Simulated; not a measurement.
**AlN: scans of the energy surface**

This session takes AlN and sets out to get the zone-centre phonons and trace the energy along mode 4.

Program: an electronic-structure code. Level of theory: DFT r2SCAN, scalar-relativistic, plane waves, PAW. These are calculated values, not measurements.

1 further run of the same task is left out (set aside as unsound or not needed). Runs told in other sessions of the task aren't counted.

**1. The starting structure**

The structure is cubic, space group F-43m (No. 216). Conventional cell: a = 4.370 Å, b = 4.370 Å, c = 4.370 Å, α = 90.00°, β = 90.00°, γ = 90.00°. Al (site symmetry -43m) has 4 N at 1.89 Å in its first shell of neighbours. N (site symmetry -43m) has 4 Al at 1.89 Å in its first shell of neighbours.

Coordinates:

```cif
data_structure
_symmetry_space_group_name_H-M 'P 1'
_symmetry_Int_Tables_number 1
_cell_length_a 3.0899
_cell_length_b 3.0899
_cell_length_c 3.0899
_cell_angle_alpha 60.000
_cell_angle_beta 60.000
_cell_angle_gamma 60.000
_cell_volume 20.86
loop_
_atom_site_label
_atom_site_type_symbol
_atom_site_fract_x
_atom_site_fract_y
_atom_site_fract_z
_atom_site_occupancy
Al1 Al 0.00000 0.00000 0.00000 1
N1 N 0.75000 0.75000 0.75000 1
```

It goes back to an entry of the Materials Project, which need not be the stable form.

It is the result of an earlier relaxation at this level (volume 10.43 Å³/atom; gap on the mesh: 3.94 eV).

**2. Zero of energy**

Reference values: F = -928.4372 eV; pressure 0.00 GPa; largest force 0.000 eV/Å; gap on the mesh 3.94 eV. It was computed beforehand with the settings of the runs below.

**3. Zone-centre phonons by finite displacements**

The input, input.yaml:

```yaml
crystal:
  lattice:
    - [0.0, 2.1849006262, 2.1849006262]
    - [2.1849006262, 0.0, 2.1849006262]
    - [2.1849006262, 2.1849006262, 0.0]
  atoms:
    - { symbol: Al, position: [0.0, 0.0, 0.0] }
    - { symbol: "N", position: [0.75, 0.75, 0.75] }
basis:
  ecutwfc: 500
kpoints:
  mp_grid: { grid: [10, 10, 10] }
hamiltonian:
  xc: r2scan
scf:
  occupations: { method: gaussian, width: 0.05 }
output:
  eigenvalues: true
phonons:
  method: fd
  supercell: [1, 1, 1]
  amplitude: 0.02
  eigenvectors: true
  dielectric: false
```

Launch:

```console
$ dft run input.yaml --threads 2 --pin off --max-ram 5120MiB --backend cpu --events-out ev --progress --plain --runs-dir out
```

The log of the run, shortened:

```text
Warning: RAYON_NUM_THREADS=2 ignored (pool sized by the plan → 2); use --threads N
[...]
Pseudopotentials: kind: paw
Pseudopotential: Al, paw, valence charge 3, recommended cutoff 500 eV (meta_gga), Al.paw
Pseudopotential: N, paw, valence charge 5, recommended cutoff 500 eV (meta_gga), N.paw
Functional definition: r2SCAN
[...]
Crystal: 2 atoms, lattice volume = 20.861 Å³
Basis set: ecut = 500 eV, 531 PW (Γ), exchange–correlation on 144×144×144 points (216 copies of the dense FFT grid, shifted against one another)
Bands: 8, of which v1, the nominal top of the filled ones, is band 4 counted from 1 (3 counted from 0)
Symmetry: 24 space group operations
k-points: 47 of 1000 (time reversal used)
[...]
SCF iter   1: F=—  HF=-928.366864 eV  |F-HF|=—  |Δ(HF+E_count)|=         —  Δρ=6.94e-3  dr2=1.09e-2  dr2_τ=1.56e-1  ethr=1.77e-3  ⟨swp⟩=4.7  Hψ=2779  notcnv=0
[...]
Symmetry: 4 space group operations
[...]
SCF iter   7: F=-928.434205 eV  HF=-928.434205 eV  |F-HF|=1.39e-11  |Δ(HF+E_count)|=   1.21e-9  Δρ=2.86e-7  dr2=8.31e-12  dr2_τ=4.63e-13  ethr=1.25e-12  ⟨swp⟩=4.0  Hψ=4106  notcnv=0
[...]
SCF converged after 2 iterations
Free energy (F): -928.437190 eV
[...]
E sigma→0 (E₀):  -928.437190 eV
Fermi energy:    8.661250 eV
[...]
--- Forces (eV/Å), atoms counted from 1 ---
  atom   1  Al    -0.00000000     0.00000000    -0.00000000
  atom   2  N      0.00000000    -0.00000000     0.00000000
[...]
--- Band table (eV; the first three rows and the last of 47) ---
  k-point 0: bands = ["-9.0460", "6.6908", "6.6908", "6.6908", "11.5324", "20.2119", "20.2119", "20.2119"]
[...]
--- Phonons: 2 displaced members + reference (amplitude 0.02 Å, Σ member SCF iterations 14) ---
  symmetry images taken by strict's conditions (phonons.symmetry_images: auto; settled by no image being taken that strict refuses)
  ASR residual: 1.650e-4 → 0.000e0 eV/Å²; symmetrization residual: 1.039e-4 eV/Å²
  largest component of a force at the reference: 2.6e-16 eV/Å
  ASR residual per site (eV/Å²): 1.65e-4 1.05e-4
  Γ frequencies (cm⁻¹): 0.00 0.00 0.00 663.42 663.42 663.42
  density of states and harmonic sums: on the 24×24×24 q-mesh, interpolated from the force constants of a 1×1×1 supercell (no non-analytic term)
  largest difference from the sums on the solved wave vectors: F 2.51e-1 eV, S 5.10e-4 and C_V 2.58e-4 eV/K
[...]
```

Wall time 11 s (2 threads of Intel Xeon Platinum 8259CL at 2.50GHz (Skylake/Cascade Lake), shared host); peak memory 0.58 GiB.

Wavenumbers in cm⁻¹, from the file of eigenvectors (i: imaginary; no LO–TO term): 1: 0, 2: 0, 3: 0, 4: 663, 5: 663, 6: 663. Three modes near zero are the rigid translations.

**4. Next: freezing in a mode**

Mode 4 of the phonon run on this cell, counted from the lowest, is frozen in: each atom moves by x times its row below, so x is the largest displacement.

```
atom      ux     uy     uz
 Al1  -0.519  0.000  0.000
  N2   1.000  0.000  0.000
```

**5. Point x = -0.200 Å**

The input, input.yaml:

```yaml
crystal:
  lattice:
    - [0.0, 2.1849006262, 2.1849006262]
    - [2.1849006262, 0.0, 2.1849006262]
    - [2.1849006262, 2.1849006262, 0.0]
  atoms:
    - { symbol: Al, position: [-0.0237600161, 0.0237600161, 0.0237600161] }
    - { symbol: "N", position: [0.7957686719, 0.7042313281, 0.7042313281] }
basis:
  ecutwfc: 500
kpoints:
  mp_grid: { grid: [10, 10, 10] }
hamiltonian:
  xc: r2scan
scf:
  occupations: { method: gaussian, width: 0.05 }
output:
  forces: true
  stress: true
  eigenvalues: true
  write_density: true
  write_potential: true
  elf: true
  volumetric_format: npy
```

Launch:

```console
$ dft run input.yaml --threads 2 --pin off --max-ram 5120MiB --backend cpu --events-out ev --progress --plain --runs-dir out
```

The log of the run, shortened:

```text
Warning: RAYON_NUM_THREADS=2 ignored (pool sized by the plan → 2); use --threads N
[...]
Pseudopotentials: kind: paw
Pseudopotential: Al, paw, valence charge 3, recommended cutoff 500 eV (meta_gga), Al.paw
Pseudopotential: N, paw, valence charge 5, recommended cutoff 500 eV (meta_gga), N.paw
Functional definition: r2SCAN
[...]
Crystal: 2 atoms, lattice volume = 20.861 Å³
Basis set: ecut = 500 eV, 531 PW (Γ), exchange–correlation on 96×96×96 points (64 copies of the dense FFT grid, shifted against one another)
Bands: 8, of which v1, the nominal top of the filled ones, is band 4 counted from 1 (3 counted from 0)
Symmetry: 4 space group operations
Space group: Imm2 (ITA 44), of the structure as read, at distance tolerance 2.8e-5 Å
k-points: 171 of 1000 (time reversal used)
[...]
SCF iter   1: F=—  HF=-927.713895 eV  |F-HF|=—  |Δ(HF+E_count)|=         —  Δρ=7.35e-3  dr2=1.24e-2  dr2_τ=1.74e-1  ethr=1.77e-3  ⟨swp⟩=5.1  Hψ=10516  notcnv=0
[...]
SCF iter   6: F=-927.779790 eV  HF=-927.779790 eV  |F-HF|=5.49e-9  |Δ(HF+E_count)|=   6.96e-8  Δρ=1.06e-5  dr2=2.58e-8  dr2_τ=4.27e-10  ethr=1.25e-9  ⟨swp⟩=8.9  Hψ=9557  notcnv=0
[...]
SCF converged after 6 iterations
Free energy (F): -927.779790 eV
[...]
E sigma→0 (E₀):  -927.779790 eV
Fermi energy:    8.960149 eV
[...]
--- Forces (eV/Å), atoms counted from 1 ---
  atom   1  Al    -4.11826411     0.00000000    -0.00000000
  atom   2  N      4.11829538    -0.00000000     0.00000000
[...]
--- Stress (GPa, compression-positive) ---
       -0.838534       0.000000      -0.000000
        0.000000      17.081261     -22.713574
       -0.000000     -22.713574      17.081261
  P = ⅓ Tr σ = 11.1080 GPa (111.080 kbar)
--- Band table (eV; the first three rows and the last of 171) ---
  k-point 0: bands = ["-9.0789", "5.8127", "6.7613", "7.3651", "11.3183", "20.1173", "20.2437", "20.3554"]
[...]
```

Wall time 4.4 s (2 threads of Intel Xeon Platinum 8259CL at 2.50GHz (Skylake/Cascade Lake), shared host); peak memory 0.44 GiB.

The maps below are laid out on this run's own conventional cell (a, b, c = 3.090, 3.090, 4.370 Å).

Density in a lattice plane of the grid's cell (edges 3.09 and 4.37 Å, at 0.000 of the third edge), which holds Al and N.

Ten even steps from ' ' (0.05 e/Å³) to '@' (3.57 e/Å³):
```
                                
          ..............        
        ..::::--==--::::..      
      ....--++**##**++--....    
      ..::==##@@@@@@##==::..    
      ..::==%%@@@@@@%%==::..    
        ..--##@@@@@@##--..      
        ..::==**##**==::..      
          ..::------::..        
            ..........          
                                
                                
                                
                                
                                
                                
                                
                                
                                
                                
```
Columns run along the first of these edges and rows up along the second, over one cell in 16 and 20 even steps from the bottom left corner. Atoms in the plane (fractional): Al at (0.00, 0.02), N at (0.50, 0.70).

ELF in the same plane.

Ten even steps from ' ' (0.00) to '@' (0.86):
```
      --##%%%%%%%%%%%%%%##--    
    --##@@@@@@@@@@@@@@@@@@##--  
  ::**@@@@@@@@@@@@@@@@@@@@@@**::
..--**@@@@@@@@##**##@@@@@@@@**--
..--**%%@@@@##==::==##@@@@%%**--
..::++%%@@@@**::  ::**@@@@%%++::
  ..==##%%@@##++--++##@@%%##==..
  ..--**%%@@@@%%##%%@@@@%%**--..
    ..==**%%@@@@@@@@@@%%**==..  
      ::==**%%%%@@%%%%**==::    
        ::==++**####++==::      
          ..::--==--::..        
            ..........          
....                            
..........              ........
      ......          ......    
          ..          ..        
          ..............        
          ::::------::::        
        ::++++**++**++++::      
```
Columns run along the first of these edges and rows up along the second, over one cell in 16 and 20 even steps from the bottom left corner. Atoms in the plane (fractional): Al at (0.00, 0.02), N at (0.50, 0.70).

Both are smooth fields of the valence electrons: close to the nuclei they are not physical.

Maxima of ELF outside the ion cores: 0.88 on the N–Al line, 0.7 Å from N.

**6. At x = 0.150 Å**

The input, input.yaml:

```yaml
crystal:
  lattice:
    - [0.0, 2.1849006262, 2.1849006262]
    - [2.1849006262, 0.0, 2.1849006262]
    - [2.1849006262, 2.1849006262, 0.0]
  atoms:
    - { symbol: Al, position: [0.0178200121, -0.0178200121, -0.0178200121] }
    - { symbol: "N", position: [0.715673496, 0.784326504, 0.784326504] }
basis:
  ecutwfc: 500
kpoints:
  mp_grid: { grid: [10, 10, 10] }
hamiltonian:
  xc: r2scan
scf:
  occupations: { method: gaussian, width: 0.05 }
output:
  forces: true
  stress: true
  eigenvalues: true
```

Launch:

```console
$ dft run input.yaml --threads 2 --pin off --max-ram 5120MiB --backend cpu --events-out ev --progress --plain --runs-dir out
```

The log of the run, shortened:

```text
Warning: RAYON_NUM_THREADS=2 ignored (pool sized by the plan → 2); use --threads N
[...]
Pseudopotentials: kind: paw
Pseudopotential: Al, paw, valence charge 3, recommended cutoff 500 eV (meta_gga), Al.paw
Pseudopotential: N, paw, valence charge 5, recommended cutoff 500 eV (meta_gga), N.paw
Functional definition: r2SCAN
[...]
Crystal: 2 atoms, lattice volume = 20.861 Å³
Basis set: ecut = 500 eV, 531 PW (Γ), exchange–correlation on 96×96×96 points (64 copies of the dense FFT grid, shifted against one another)
Bands: 8, of which v1, the nominal top of the filled ones, is band 4 counted from 1 (3 counted from 0)
Symmetry: 4 space group operations
Space group: Imm2 (ITA 44), of the structure as read, at distance tolerance 2.8e-5 Å
k-points: 171 of 1000 (time reversal used)
[...]
SCF iter   1: F=—  HF=-927.991764 eV  |F-HF|=—  |Δ(HF+E_count)|=         —  Δρ=7.16e-3  dr2=1.16e-2  dr2_τ=1.66e-1  ethr=1.77e-3  ⟨swp⟩=5.0  Hψ=10373  notcnv=0
[...]
SCF iter   6: F=-928.059591 eV  HF=-928.059591 eV  |F-HF|=1.50e-8  |Δ(HF+E_count)|=   5.72e-8  Δρ=1.38e-5  dr2=4.52e-8  dr2_τ=7.74e-10  ethr=1.25e-9  ⟨swp⟩=5.0  Hψ=6916  notcnv=0
[...]
SCF converged after 6 iterations
Free energy (F): -928.059591 eV
[...]
E sigma→0 (E₀):  -928.059591 eV
Fermi energy:    8.908501 eV
[...]
--- Forces (eV/Å), atoms counted from 1 ---
  atom   1  Al     3.22610587     0.00000000    -0.00000000
  atom   2  N     -3.22614501    -0.00000000     0.00000000
[...]
--- Stress (GPa, compression-positive) ---
       -0.366654       0.000000      -0.000000
        0.000000       9.736940      16.203450
       -0.000000      16.203450       9.736940
  P = ⅓ Tr σ = 6.3691 GPa (63.691 kbar)
--- Band table (eV; the first three rows and the last of 171) ---
  k-point 0: bands = ["-9.0656", "6.0287", "6.7283", "7.2302", "11.4115", "20.1360", "20.2557", "20.2884"]
[...]
```

Wall time 3.3 s (2 threads of Intel Xeon Platinum 8259CL at 2.50GHz (Skylake/Cascade Lake), shared host); peak memory 0.44 GiB.

(Part 1 of 2 ends here.)
